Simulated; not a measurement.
# CH₇SbSi: single points with varied inputs

How do the results and run time of CH₇SbSi respond when the settings are drawn wide?

The runs use an electronic-structure code, Gaussian basis; the settings change from run to run.

## Step 1: The relaxed structure

The geometry comes from an earlier relaxation with PBE0-D4 in a triple-zeta def2 set; it is a stationary point, not always the lowest conformer. Sb takes a core potential in def2 sets; no spin-orbit term is included.

SMILES `[SiH3][CH2][SbH2]`, 10 atoms, charge 0, spin multiplicity 1.

Atoms are counted from 1 here; the program's logs count them from 0.

Bond lengths: Si1–C2 1.865 Å, Si1–H4 1.492 Å, Si1–H5 1.487 Å, Si1–H6 1.487 Å, C2–Sb3 2.170 Å, C2–H7 1.093 Å, C2–H8 1.093 Å, Sb3–H9 1.712 Å, Sb3–H10 1.712 Å. Angles: C2–Si1–H4 111.6°, C2–Si1–H5 110.0°, C2–Si1–H6 110.0°, H4–Si1–H5 108.2°, H4–Si1–H6 108.2°, H5–Si1–H6 108.8°, Si1–C2–Sb3 114.3°, Si1–C2–H7 111.1°, Si1–C2–H8 111.1°, Sb3–C2–H7 106.4°, Sb3–C2–H8 106.3°, H7–C2–H8 107.2°, C2–Sb3–H9 94.1°, C2–Sb3–H10 94.1°, H9–Sb3–H10 90.9°.

## Step 2: SPW92/ANO-RCC-VTZP

Set apart from the defaults: charge +1, multiplicity 2, high accuracy.

in.yaml

```yaml
crystal:
  periodic: [false, false, false]
  atoms:
    - {symbol: Si, position_ang: [-1.049476, 0.231422, -0.643509]}
    - {symbol: C, position_ang: [0.274159, -0.944943, -0.058808]}
    - {symbol: Sb, position_ang: [1.800848, -0.028628, 1.182122]}
    - {symbol: H, position_ang: [-2.065337, -0.460639, -1.488347]}
    - {symbol: H, position_ang: [-0.440023, 1.322135, -1.449561]}
    - {symbol: H, position_ang: [-1.747406, 0.832190, 0.523869]}
    - {symbol: H, position_ang: [0.796820, -1.400413, -0.903959]}
    - {symbol: H, position_ang: [-0.155402, -1.758119, 0.532077]}
    - {symbol: H, position_ang: [0.676670, 0.825531, 2.149857]}
    - {symbol: H, position_ang: [1.992346, 1.330365, 0.159161]}
basis:
  gaussian: {orbitals: ANO-RCC-VTZP}
total_charge: 1
magnetization: {spin_polarized: true, initial_magnetization: 1}
hamiltonian: {xc: {name: SPW92}}
accuracy: high
output: {forces: true}
```

The run is started by

```bash
$ dft run in.yaml --threads 2 --pin off --events-out ev --progress --plain --max-ram 4352MiB
```

Standard output, cut to the lines that bear on the results:

```text
Functional definition: SPW92
  name "SPW92"
  cite "Dirac, Proc. Camb. Phil. Soc. 26, 376 (1930) doi:10.1017/S0305004100016108"
  cite "Slater, Phys. Rev. 81, 385 (1951) doi:10.1103/PhysRev.81.385"
  cite "Perdew & Wang, Phys. Rev. B 45, 13244 (1992) doi:10.1103/PhysRevB.45.13244"
[...]
4374 factors; integrals over basis functions are off by at most 4.9e-9 eV
[...]
mean field -185175.37333589 eV, -6805.0694537177 hartree, gradient 6.9e-8 eV, S^2 0.751216; 2 other end points of the search recorded, 0 dependent functions left out
[...]
reference -185175.37334837 eV, -6805.0694541766 hartree; 39, 38 occupied and 191, 192 virtual orbitals, 4374 factors
Total energy: -185175.37334837 eV, -6805.0694541766 hartree
Relativity: scalar
Atom 0 at    -1.049476     0.231422    -0.643509 Å, force     0.240439     1.287076     0.478093 eV/Å
Atom 1 at     0.274159    -0.944943    -0.058808 Å, force     0.597180    -0.872037     0.176397 eV/Å
Atom 2 at     1.800848    -0.028628     1.182122 Å, force    -1.682583     0.693652    -0.936188 eV/Å
Atom 3 at    -2.065337    -0.460639    -1.488347 Å, force    -0.038417    -0.546468    -0.160696 eV/Å
Atom 4 at    -0.440023     1.322135    -1.449561 Å, force     0.115180     0.026067    -0.082653 eV/Å
Atom 5 at    -1.747406     0.832190     0.523869 Å, force    -0.031234    -0.028782     0.138095 eV/Å
Atom 6 at     0.796820    -1.400413    -0.903959 Å, force     0.140245    -0.147326    -0.235174 eV/Å
Atom 7 at    -0.155402    -1.758119     0.532077 Å, force    -0.114815    -0.244335     0.154223 eV/Å
Atom 8 at     0.676670     0.825531     2.149857 Å, force     0.251376    -0.135901     0.439144 eV/Å
Atom 9 at     1.992346     1.330365     0.159161 Å, force     0.522629    -0.031946     0.028759 eV/Å
Dipole moment:    -0.120352    -0.171593    -0.122461 e Å
```

It took 5.4 min on 2 threads of Arm Neoverse V1, shared host; peak memory 2 GiB.

Largest force 2.047 eV/Å, ⟨S²⟩ 0.751.

## Step 3: CAM-B3LYP/STO-3G

Set apart from the defaults: high accuracy.

in.yaml, as its differences from that of step 2:

```diff
@@ -14,6 +14,4 @@
 basis:
-  gaussian: {orbitals: ANO-RCC-VTZP}
-total_charge: 1
-magnetization: {spin_polarized: true, initial_magnetization: 1}
-hamiltonian: {xc: {name: SPW92}}
+  gaussian: {orbitals: STO-3G}
+hamiltonian: {xc: {name: CAM-B3LYP}}
 accuracy: high
```

Launched as before.

Standard output, cut to the lines that bear on the results:

```text
Functional definition: CAM-B3LYP
  name "CAM-B3LYP"
  cite "Yanai, Tew & Handy, Chem. Phys. Lett. 393, 51 (2004) doi:10.1016/j.cplett.2004.06.011"
  cite "Iikura, Tsuneda, Yanai & Hirao, J. Chem. Phys. 115, 3540 (2001) doi:10.1063/1.1383587"
  cite "Becke, Phys. Rev. A 38, 3098 (1988) doi:10.1103/PhysRevA.38.3098"
  cite "Lee, Yang & Parr, Phys. Rev. B 37, 785 (1988) doi:10.1103/PhysRevB.37.785"
  cite "Vosko, Wilk & Nusair, Can. J. Phys. 58, 1200 (1980) doi:10.1139/p80-159"
[...]
  # Exact exchange under (alpha + beta erf(omega r))/r, Becke's under what is left of 1/r.
[...]
769 factors; integrals over basis functions are off by at most 1.7e-8 eV
261 factors; integrals over basis functions are off by at most 1.4e-9 eV
[...]
Atom 0 at    -1.049476     0.231422    -0.643509 Å, force    -1.051942     0.706526    -0.521961 eV/Å
Atom 1 at     0.274159    -0.944943    -0.058808 Å, force     0.603864     0.371008     0.492710 eV/Å
Atom 2 at     1.800848    -0.028628     1.182122 Å, force    -0.878095     1.232525    -0.267531 eV/Å
Atom 3 at    -2.065337    -0.460639    -1.488347 Å, force     0.858372     0.543770     0.703792 eV/Å
Atom 4 at    -0.440023     1.322135    -1.449561 Å, force    -0.474413    -0.856438     0.656648 eV/Å
Atom 5 at    -1.747406     0.832190     0.523869 Å, force     0.570677    -0.464901    -0.920714 eV/Å
Atom 6 at     0.796820    -1.400413    -0.903959 Å, force    -0.161817    -0.074066    -0.040124 eV/Å
Atom 7 at    -0.155402    -1.758119     0.532077 Å, force    -0.085934    -0.045777    -0.153971 eV/Å
Atom 8 at     0.676670     0.825531     2.149857 Å, force     0.684658    -0.562213    -0.542124 eV/Å
Atom 9 at     1.992346     1.330365     0.159161 Å, force    -0.065371    -0.850435     0.593275 eV/Å
Dipole moment:    -0.133880     0.029069    -0.080778 e Å
```

It took 3.8 s on 2 threads of Arm Neoverse V1, shared host.

Largest force 1.537 eV/Å, dipole 0.76 D.

## Step 4: B3LYP/def2-TZVPD

in.yaml, as its differences from that of step 3:

```diff
@@ -14,5 +14,4 @@
 basis:
-  gaussian: {orbitals: STO-3G}
-hamiltonian: {xc: {name: CAM-B3LYP}}
-accuracy: high
+  gaussian: {orbitals: def2-TZVPD}
+hamiltonian: {xc: {name: B3LYP}}
 output: {forces: true}
```

Same command.

Standard output, cut to the lines that bear on the results:

```text
Functional definition: B3LYP
  name "B3LYP"
  cite "Stephens, Devlin, Chabalowski & Frisch, J. Phys. Chem. 98, 11623 (1994) doi:10.1021/j100096a001"
  cite "Becke, Phys. Rev. A 38, 3098 (1988) doi:10.1103/PhysRevA.38.3098"
  cite "Lee, Yang & Parr, Phys. Rev. B 37, 785 (1988) doi:10.1103/PhysRevB.37.785"
  cite "Vosko, Wilk & Nusair, Can. J. Phys. 58, 1200 (1980) doi:10.1139/p80-159"
[...]
1303 factors; their error is unknown
[...]
mean field -15569.74041364 eV, -572.1774066521 hartree, gradient 2.5e-5 eV, S^2 0.000000; 0 other end points of the search recorded, 0 dependent functions left out
[...]
reference -15569.74070804 eV, -572.1774174710 hartree; 25, 25 occupied and 174, 174 virtual orbitals, 1303 factors
Total energy: -15569.74070804 eV, -572.1774174710 hartree
Atom 0 at    -1.049476     0.231422    -0.643509 Å, force    -0.185011     0.091811    -0.099818 eV/Å
Atom 1 at     0.274159    -0.944943    -0.058808 Å, force    -0.127167    -0.170951    -0.126936 eV/Å
Atom 2 at     1.800848    -0.028628     1.182122 Å, force     0.305535    -0.001927     0.201626 eV/Å
Atom 3 at    -2.065337    -0.460639    -1.488347 Å, force     0.043718     0.038533     0.038566 eV/Å
Atom 4 at    -0.440023     1.322135    -1.449561 Å, force    -0.043591    -0.057131     0.035815 eV/Å
Atom 5 at    -1.747406     0.832190     0.523869 Å, force     0.026087    -0.031019    -0.069339 eV/Å
Atom 6 at     0.796820    -1.400413    -0.903959 Å, force    -0.024688     0.001504     0.032825 eV/Å
Atom 7 at    -0.155402    -1.758119     0.532077 Å, force     0.018451     0.017637    -0.032254 eV/Å
Atom 8 at     0.676670     0.825531     2.149857 Å, force    -0.040860     0.042707     0.061321 eV/Å
Atom 9 at     1.992346     1.330365     0.159161 Å, force     0.027527     0.068836    -0.041806 eV/Å
Dipole moment:     0.102693    -0.204043     0.016984 e Å
```

Run time: 7 s. Hardware: 2 threads of Arm Neoverse V1, shared host; peak memory 0.49 GiB.

Largest force 0.366 eV/Å, dipole 1.10 D.

## Step 5: HSE06/x2c-TZVPPall

This run has atoms shaken by 0.03 Å, finite nuclei, D3(BJ) with three-body dispersion, relativity set to scalar.

in.yaml

```yaml
crystal:
  periodic: [false, false, false]
  atoms:
    - {symbol: Si, position_ang: [-1.089697, 0.271567, -0.627090]}
    - {symbol: C, position_ang: [0.296421, -0.952579, -0.093459]}
    - {symbol: Sb, position_ang: [1.760163, -0.034606, 1.141147]}
    - {symbol: H, position_ang: [-2.084444, -0.454988, -1.497197]}
    - {symbol: H, position_ang: [-0.467208, 1.306348, -1.424046]}
    - {symbol: H, position_ang: [-1.771069, 0.791382, 0.521653]}
    - {symbol: H, position_ang: [0.813105, -1.428729, -0.901481]}
    - {symbol: H, position_ang: [-0.145560, -1.724594, 0.533360]}
    - {symbol: H, position_ang: [0.659189, 0.818345, 2.201063]}
    - {symbol: H, position_ang: [1.971766, 1.348173, 0.152428]}
basis:
  gaussian: {orbitals: x2c-TZVPPall, nuclear_model: gaussian}
hamiltonian: {xc: {name: HSE06}, dispersion: d3bjatm, pseudopotentials: {relativity: scalar}}
```

Launched as before.

Standard output, cut to the lines that bear on the results:

```text
Functional definition: HSE06
  name "HSE06"
  cite "Heyd, Scuseria & Ernzerhof, J. Chem. Phys. 118, 8207 (2003) doi:10.1063/1.1564060"
  cite "Krukau, Vydrov, Izmaylov & Scuseria, J. Chem. Phys. 125, 224106 (2006) doi:10.1063/1.2404663"
  cite "Heyd & Scuseria, J. Chem. Phys. 120, 7274 (2004) doi:10.1063/1.1668634"
  cite "Ernzerhof & Perdew, J. Chem. Phys. 109, 3313 (1998) doi:10.1063/1.476928"
  cite "Perdew, Burke & Ernzerhof, Phys. Rev. Lett. 77, 3865 (1996) doi:10.1103/PhysRevLett.77.3865"
  parent pbe
[...]
  # The whole range is PBE's own exchange, as in plane waves. The composition of these papers is wPBEh.
[...]
1506 factors; their error is unknown
118 factors; integrals over basis functions are off by at most 7.3e-7 eV
[...]
mean field -185382.19735756 eV, -6812.6700963239 hartree, gradient 2.6e-5 eV, S^2 0.000000; 0 other end points of the search recorded, 0 dependent functions left out
reference -185382.19739930 eV, -6812.6700978576 hartree; 39, 39 occupied and 192, 192 virtual orbitals, 1506 factors
Total energy: -185382.37497653 eV, -6812.6766237007 hartree
Relativity: scalar
```

It took 7 s on 2 threads of Arm Neoverse V1, shared host; peak memory 0.61 GiB.

[end of part 1 of 2]
